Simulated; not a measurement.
# ZrO2: further runs on the relaxed cell, part 4 of 4

This session takes ZrO2 and sets out to see whether it has a gap, which orbitals make up the states near it and how charge is shared, get the carriers' masses, compare with the cell as listed and compute the optical spectrum.

DFT PBE, scalar-relativistic, plane waves, PAW. The steps go on from the part before.

## Step 10: Dielectric function, independent particles

input.yaml reads:

```yaml
crystal:
  lattice:
    - [5.3238072212, 0.0, 0.0]
    - [0.0, 5.0978980562, 0.0]
    - [0.0, 0.0, 5.1278543181]
  atoms:
    - { symbol: Zr, position: [0.9693716498, 0.7342334134, 0.7501261717] }
    - { symbol: Zr, position: [0.0306283502, 0.2657665866, 0.2501261717] }
    - { symbol: Zr, position: [0.4693716498, 0.2657665866, 0.7501261717] }
    - { symbol: Zr, position: [0.5306283502, 0.7342334134, 0.2501261717] }
    - { symbol: O, position: [0.6354838248, 0.9349092086, 0.8953258825] }
    - { symbol: O, position: [0.3645161752, 0.0650907914, 0.3953258825] }
    - { symbol: O, position: [0.1354838248, 0.0650907914, 0.8953258825] }
    - { symbol: O, position: [0.8645161752, 0.9349092086, 0.3953258825] }
    - { symbol: O, position: [0.7739610791, 0.4653604344, -0.0014520542] }
    - { symbol: O, position: [0.2260389209, 0.5346395656, 0.4985479458] }
    - { symbol: O, position: [0.2739610791, 0.5346395656, -0.0014520542] }
    - { symbol: O, position: [0.7260389209, 0.4653604344, 0.4985479458] }
basis:
  ecutwfc: 420
kpoints:
  mp_grid: { grid: [4, 6, 6] }
hamiltonian:
  xc: pbe
scf:
  occupations: { method: gaussian, width: 0.02 }
  n_extra_bands: 48
output:
  forces: false
  stress: false
  eigenvalues: true
  optics: { e_range: [0, 14], sigma: 0.1, nscf_kmesh: { grid: [6, 9, 9] } }
checkpoint:
  read: start.run
  write: ck
  compress: false
  write_wavefunctions: false
  write_every: 100000
```

On the command line:

```
$ dft run input.yaml --threads 2 --pin off --max-ram 5120MiB --backend cpu --events-out ev --progress --plain --runs-dir out
```

Standard output:

```text
Warning: checkpoint.read: basis.xc_grid differs: saved 2, current 1 (points along each axis for each point of the dense box; where the key is left out runs that use forces, runs that use the stress, dielectric runs by a finite field, finite-displacement phonons, runs of phonons.displacement_patterns under a GGA or a meta-GGA, phonons by method: dfpt, dielectric runs by the response, runs on support functions, runs on PAW files under a meta-GGA or a hybrid on one, runs at kind: all_electron or under a hybrid on a GGA, runs under a text's formulas of a gradient, and runs on PAW files that evaluate rPW86 or Becke's exchange or LYP's correlation can take a finer level, which can go by the root key accuracy; a number is taken as typed: the saved number, typed, holds this deck to the state's level, where the deck is accepted there); the SCF iterates at this deck's level from the saved density; a trajectory continued from that state goes on on another energy surface; basis.xc_grid: 2, typed and accepted, keeps it on the saved one
Warning: RAYON_NUM_THREADS=2 ignored (pool sized by the plan → 2); use --threads N
scf.n_extra_bands = 48 over 48 filled bands (N_el = 96.0): the run solves 96 bands
Engine: dft, x86_64-unknown-linux-gnu
Pseudopotentials: kind: paw
Pseudopotential: Zr, paw, valence charge 12, recommended cutoff 420 eV (normal), Zr.paw
Pseudopotential: O, paw, valence charge 6, recommended cutoff 420 eV (normal), O.paw
Functional definition: PBE
  parameter kappa = 0.804
  parameter beta = 0.06672455060314922
  exchange = pbe_x(kappa = kappa, mu = beta*pi^2/3)
  correlation = pbe_c(beta = beta)
Crystal: 12 atoms, lattice volume = 139.171 Å³
Basis set: ecut = 420 eV, 2709 PW (Γ)
Bands: 96, of which v1, the nominal top of the filled ones, is band 48 counted from 1 (47 counted from 0)
Symmetry: 4 space group operations
Space group: Pca21 (ITA 29), of the structure as read, at distance tolerance 5.2e-5 Å
k-points: 48 of 144 (time reversal used)
Non-local potential: Zr, projectors of the file, l = 0: 3, l = 1: 2, l = 2: 2, l = 3: 2
Non-local potential: O, projectors of the file, l = 0: 2, l = 1: 2, l = 2: 1
PAW form: soft (Blöchl's): semilocal exchange-correlation on the pseudo side does not see the compensation charge
PAW one-centre angular grid: Zr, 590 points (default); XC on 64 Gauss nodes
PAW one-centre angular grid: O, 110 points (default); XC on 64 Gauss nodes
Initial density: read from a saved state, or passed on in memory by an earlier SCF of this step, an earlier step, the calling program or the single point that the run made first
Initial wavefunctions: pseudopotential atomic-orbital guess
Functional: x = pbe(κ = 0.804, μ = 0.2195149727645171), c = pbe(β = 0.06672455060314922)
iter 1 solved again at ethr=1.11e-8 eV; its pass at ethr=3.10e-3 eV (dr2=1.07e-5 eV) is discarded
SCF iter   1: F=—  HF=-21295.846967 eV  |F-HF|=—  |Δ(HF+E_count)|=         —  Δρ=3.68e-6  dr2=1.24e-8  ethr=1.11e-8  ⟨swp⟩=5.3  Hψ=33575  notcnv=0
preconditioner: auto → Resta (q_TF=auto, 2.565 Å⁻¹)  ε∞=2.5  [insulator: Δε(μ)=3.860 eV  Ē_g=23.886 eV  σ=0.020 eV  W_gap=1.00  n_scr=32 (ndim 8)  ℏωp=29.5 eV  f_vac=0.005  D(μ)=0.00/eV (n_scr^D=0)  ε∞_Penn≈2.5]
SCF iter   2: F=—  HF=-21295.846966 eV  |F-HF|=—  |Δ(HF+E_count)|=   1.73e-6  Δρ=1.91e-6  dr2=3.47e-9  ethr=1.30e-11  ⟨swp⟩=2.1  Hψ=6577  notcnv=0
SCF iter   3: F=—  HF=-21295.846966 eV  |F-HF|=—  |Δ(HF+E_count)|=   4.36e-9  Δρ=3.51e-7  dr2=1.52e-10  ethr=3.61e-12  ⟨swp⟩=2.0  Hψ=5731  notcnv=0
iter 4 did not close the SCF: its close was put off for the readings that it lacked (scf_convergence_deferred on its scf_iter line)
SCF iter   4: F=-21295.846966 eV  HF=-21295.846966 eV  |F-HF|=0.00e0  |Δ(HF+E_count)|=  1.56e-10  Δρ=4.65e-8  dr2=1.37e-12  ethr=1.00e-12  ⟨swp⟩=1.1  Hψ=4488  notcnv=0
iter 5 did not close the SCF: its close was put off for the readings that it lacked (scf_convergence_deferred on its scf_iter line)
SCF iter   5: F=-21295.846966 eV  HF=-21295.846966 eV  |F-HF|=0.00e0  |Δ(HF+E_count)|=  3.64e-12  Δρ=8.16e-9  dr2=6.68e-14  ethr=1.00e-12  ⟨swp⟩=1.0  Hψ=4485  notcnv=0
iter 6 did not close the SCF: its close was put off for the readings that it lacked (scf_convergence_deferred on its scf_iter line)
SCF iter   6: F=-21295.846966 eV  HF=-21295.846966 eV  |F-HF|=1.46e-11  |Δ(HF+E_count)|=  3.64e-12  Δρ=1.60e-9  dr2=2.64e-15  ethr=1.00e-12  ⟨swp⟩=1.0  Hψ=4485  notcnv=0
iter 7 did not close the SCF: its close was put off for the readings that it lacked (scf_convergence_deferred on its scf_iter line)
SCF iter   7: F=-21295.846966 eV  HF=-21295.846966 eV  |F-HF|=0.00e0  |Δ(HF+E_count)|=  7.28e-12  Δρ=2.36e-10  dr2=6.69e-17  ethr=1.00e-12  ⟨swp⟩=1.0  Hψ=4485  notcnv=0
SCF iter   8: F=-21295.846966 eV  HF=-21295.846966 eV  |F-HF|=1.09e-11  |Δ(HF+E_count)|=    0.00e0  Δρ=5.14e-11  dr2=3.09e-18  ethr=1.00e-12  ⟨swp⟩=1.3  Hψ=9926  notcnv=0
SCF 1 converged in 8 iterations: F = -21295.846966 eV  dr2 = 3.09e-18
NSCF: frozen V_eff on 100 k-points
Optics k sum: 0 of 100 k-points
[...]
NSCF: frozen V_eff on 1 k-points
NSCF: frozen V_eff on 1 k-points
NSCF: frozen V_eff on 1 k-points
NSCF: frozen V_eff on 1 k-points
NSCF: frozen V_eff on 1 k-points
NSCF: frozen V_eff on 1 k-points
SCF converged after 8 iterations
Free energy (F): -21295.846966 eV
Harris-Foulkes:  -21295.846966 eV  (|F-HF|=1.09e-11)
Internal energy: -21295.846966 eV  (E = F + TS)
E sigma→0 (E₀):  -21295.846966 eV
Fermi energy:    12.744382 eV
--- Per-component energies (eV) ---
  E_band       = -337.229614
  E_kinetic    = 2744.211885
  E_local      = -4820.627448  (includes V_loc(G=0)·N_el)
  E_nonlocal   = 685.653854
  E_hartree    = 1590.765891
  E_xc         = -1245.661754
  E_vxc        = -1528.268519  (∫ρ·V_xc dr)
  E_paw        = -13075.282345  (= ΣΔE_a)
  E_vpaw       = -599.751000  (= ΣTr[D̂ρ^β])
  E_aug_tail   = 0.019832  (compensation charges beyond the density's cutoff)
  E_ewald      = -7174.926882
  E_smearing   = -0.000000  (= −TS)
  E_closure    = -0.000000  (closes the sum)
  Σ components = -21295.846966   (vs F -21295.846966, Δ=0.00e0)
--- Band table (eV; the first three rows and the last of 48) ---
  k-point 0: bands = ["-36.8697", "-36.8168", "-36.8150", "-36.8117", "-15.4050", "-15.4023", "-15.3741", "-15.0244", "-14.9537", "-14.9191", "-14.9156", "-14.8881", "-14.8714", "-14.7591", "-14.7411", "-14.7324", "-6.7981", "-5.7100", "-5.5831", "-5.5571", "-4.9103", "-4.9043", "-4.8840", "-4.6830", "5.7690", "5.8749", "5.9994", "6.3339", "6.5379", "6.5908", "7.8702", "7.8902", "8.0168", "8.0777", "8.4259", "8.5862", "8.8274", "8.9102", "9.0088", "9.3489", "9.3770", "9.6480", "9.7499", "9.8972", "10.0563", "10.5601", "10.6929", "10.8143", "15.1712", "15.1770", "15.4101", "15.6529", "15.6621", "15.9457", "16.1564", "16.4232", "16.6410", "16.9744", "17.0139", "17.0610", "17.3003", "17.3721", "17.9739", "18.3028", "18.5336", "19.2246", "19.8798", "19.9286", "19.9888", "23.0499", "23.7482", "23.7509", "23.8829", "24.3326", "24.6913", "25.2528", "25.2711", "25.3821", "25.6442", "26.5921", "26.9261", "27.4288", "27.6736", "28.2216", "29.4219", "29.9695", "30.2429", "30.3221", "30.8363", "31.2687", "31.3130", "31.5691", "31.6310", "32.6010", "33.4525", "33.7637"]
  k-point 1: bands = ["-36.8659", "-36.8166", "-36.8156", "-36.8151", "-15.3735", "-15.3698", "-15.3556", "-15.0522", "-14.9463", "-14.9456", "-14.9318", "-14.8871", "-14.8513", "-14.7735", "-14.7698", "-14.7509", "-6.6836", "-5.6976", "-5.5666", "-5.5627", "-4.9980", "-4.8976", "-4.8825", "-4.7297", "5.8913", "5.9106", "6.0724", "6.3964", "6.5952", "6.8726", "7.6942", "7.7705", "7.8984", "8.0706", "8.2591", "8.6402", "8.6712", "8.8512", "8.9343", "9.4091", "9.4812", "9.6029", "9.8370", "9.8899", "9.9306", "10.5126", "10.6541", "10.7480", "15.0109", "15.1796", "15.4003", "15.5952", "15.7905", "16.0149", "16.1485", "16.1877", "16.7762", "17.1279", "17.1468", "17.2019", "17.4170", "17.4272", "18.0788", "18.2734", "18.5745", "19.2689", "19.8071", "19.8330", "19.8930", "22.6299", "22.9961", "23.7452", "24.0418", "24.5414", "24.6132", "25.1865", "25.6260", "25.7957", "26.0278", "26.7954", "27.1647", "27.3839", "27.7008", "28.1088", "29.3757", "29.8023", "30.2996", "30.3371", "30.6768", "31.3003", "31.3959", "31.7159", "31.9203", "32.5767", "33.3244", "33.4315"]
  k-point 2: bands = ["-36.8553", "-36.8262", "-36.8163", "-36.8154", "-15.3026", "-15.2960", "-15.2754", "-15.1308", "-15.0252", "-14.9387", "-14.9258", "-14.9216", "-14.8371", "-14.8233", "-14.7972", "-14.7753", "-6.3746", "-5.6656", "-5.6288", "-5.5917", "-5.1130", "-4.8853", "-4.8793", "-4.8564", "5.9335", "6.1763", "6.5628", "6.5816", "6.8204", "7.2652", "7.2971", "7.3339", "7.5903", "8.0526", "8.2272", "8.3911", "8.6886", "8.7961", "8.9776", "9.0349", "9.1198", "9.4731", "9.8778", "9.9847", "10.2388", "10.4915", "10.5823", "10.6287", "14.8102", "15.1050", "15.2234", "15.4563", "16.0119", "16.1075", "16.1409", "16.1906", "17.0308", "17.1968", "17.2439", "17.2789", "17.5244", "17.7198", "18.3774", "18.6605", "18.6815", "19.3856", "19.5882", "19.6165", "19.6605", "21.2044", "22.9937", "23.4653", "24.5593", "24.5734", "24.6814", "24.9454", "25.8453", "26.4884", "26.5979", "27.0960", "27.3217", "27.6877", "27.8221", "27.8333", "29.4653", "29.6373", "30.2223", "30.2663", "30.7033", "31.5000", "31.7151", "31.7768", "31.8392", "32.5786", "32.9869", "33.0460"]
  k-point 47: bands = ["-36.8282", "-36.8282", "-36.8282", "-36.8282", "-15.3765", "-15.3765", "-15.3765", "-15.3765", "-14.8390", "-14.8390", "-14.8390", "-14.8390", "-14.7908", "-14.7908", "-14.7908", "-14.7908", "-5.9427", "-5.9427", "-5.9427", "-5.9427", "-4.8123", "-4.8123", "-4.8123", "-4.8123", "6.8568", "6.8568", "6.8568", "6.8568", "7.0639", "7.0639", "7.0639", "7.0639", "8.1963", "8.1963", "8.1963", "8.1963", "8.8144", "8.8144", "8.8144", "8.8144", "9.4138", "9.4138", "9.4138", "9.4138", "9.9991", "9.9991", "9.9991", "9.9991", "14.8703", "14.8703", "14.8703", "14.8703", "15.8317", "15.8317", "15.8317", "15.8317", "16.7585", "16.7585", "16.7585", "16.7585", "18.4710", "18.4710", "18.4710", "18.4710", "19.7464", "19.7464", "19.7464", "19.7464", "21.7364", "21.7364", "21.7364", "21.7364", "24.0012", "24.0012", "24.0012", "24.0012", "27.9609", "27.9609", "27.9609", "27.9609", "28.7782", "28.7782", "28.7782", "28.7782", "30.7204", "30.7204", "30.7204", "30.7204", "31.3371", "31.3371", "31.3371", "31.3371", "32.4504", "32.4504", "32.4504", "32.4504"]
```

Run time: 7 min. Hardware: 2 threads of Intel Xeon Platinum 8259CL at 2.50GHz (Skylake/Cascade Lake), shared host; peak memory 3.1 GiB.

This is the independent-particle response: no local fields and no excitons. The solved bands cover transitions up to 12.0 eV in what follows. Bands above them add 0.16 to ε₁ at zero energy, put in as a constant. From optics.tsv, light polarised along y:

```tsv
E (eV)	n	κ	reflectivity	α (10⁵ cm⁻¹)
0.4	2.42	0.00	0.17	0.00
0.8	2.43	0.00	0.17	0.00
1.2	2.45	0.00	0.18	0.00
1.6	2.47	0.00	0.18	0.00
2.0	2.50	0.00	0.18	0.00
2.4	2.54	0.00	0.19	0.00
2.8	2.60	0.00	0.20	0.00
3.2	2.68	0.00	0.21	0.00
3.6	2.80	0.00	0.22	0.00
4.0	3.02	0.00	0.25	0.01
4.4	3.26	0.23	0.28	1.01
4.8	3.54	0.91	0.34	4.42
5.2	3.01	0.89	0.29	4.71
5.6	3.32	1.19	0.34	6.73
6.0	2.93	1.35	0.32	8.20
6.4	2.80	1.61	0.34	10.44
6.8	2.59	1.74	0.35	11.98
7.2	2.29	1.59	0.31	11.59
7.6	2.37	1.56	0.31	12.00
8.0	2.23	1.82	0.35	14.78
8.4	2.06	1.69	0.33	14.43
8.8	2.03	1.94	0.37	17.29
9.2	1.77	2.11	0.42	19.65
9.6	1.34	2.08	0.45	20.24
10.0	1.19	1.84	0.42	18.60
10.4	1.02	1.81	0.44	19.05
10.8	0.90	1.73	0.45	18.89
11.2	0.78	1.54	0.43	17.43
11.6	0.63	1.45	0.47	17.05
12.0	0.58	1.16	0.39	14.09
```

## Step 11: Summary of results

What follows sums up all 4 parts.

| quantity | value |
| --- | --- |
| gap | 3.86 eV, indirect on the path |
| gap over the zone | 3.85 eV, indirect |
| valence top, conduction bottom (fractional k) | (0.000, 0.000, 0.000), (0.266, 0.417, 0.380) |
| hole masses | 1.01 to 9.14 m0 along the directions sampled |
| electron masses | 1.28 to 3.09 m0 along the directions sampled |
| listed cell | 7.1 meV/atom above the relaxed cell, 6.2 GPa, gap 3.88 eV |
| listed cell, atoms relaxed | 5.5 meV/atom above the relaxed cell, 5.5 GPa, gap 3.91 eV |
| highest peak of ε₂ (y) | 9.0 at 6.4 eV |
| reflectivity at 2.2 eV (y) | 0.19 |
| ε₁ at zero energy (y) | 5.84 |
| α passes 10⁴ cm⁻¹ (y) | at 4.2 eV |
| step 6, run with starting moments (against step 5) | refused |
| step 9, run with basis.precision f64, occupations.method methfessel_paxton, occupations.width 0.01, eigensolver.kind davidson (against step 8) | 0.0 meV/atom |

In words: The gap is 3.86 eV, with the valence top at Γ and the conduction bottom at Y on the path. Of the projected weight, the top eV of the valence band is O 2p (94 %), and the lowest eV of the conduction band Zr 4d (88 %). The curvatures give 1.28 to 3.09 m0 for electrons and 1.01 to 9.14 m0 for holes. These cover the sampled directions only. The absorption edge (4.2 eV along y) is to be set beside the least direct gap on the SCF mesh, 3.99 eV. The energies are Kohn-Sham differences, with no quasiparticle shift and no excitons. With a semilocal gap the spectrum usually lies too low in energy, while excitons would move weight downwards.
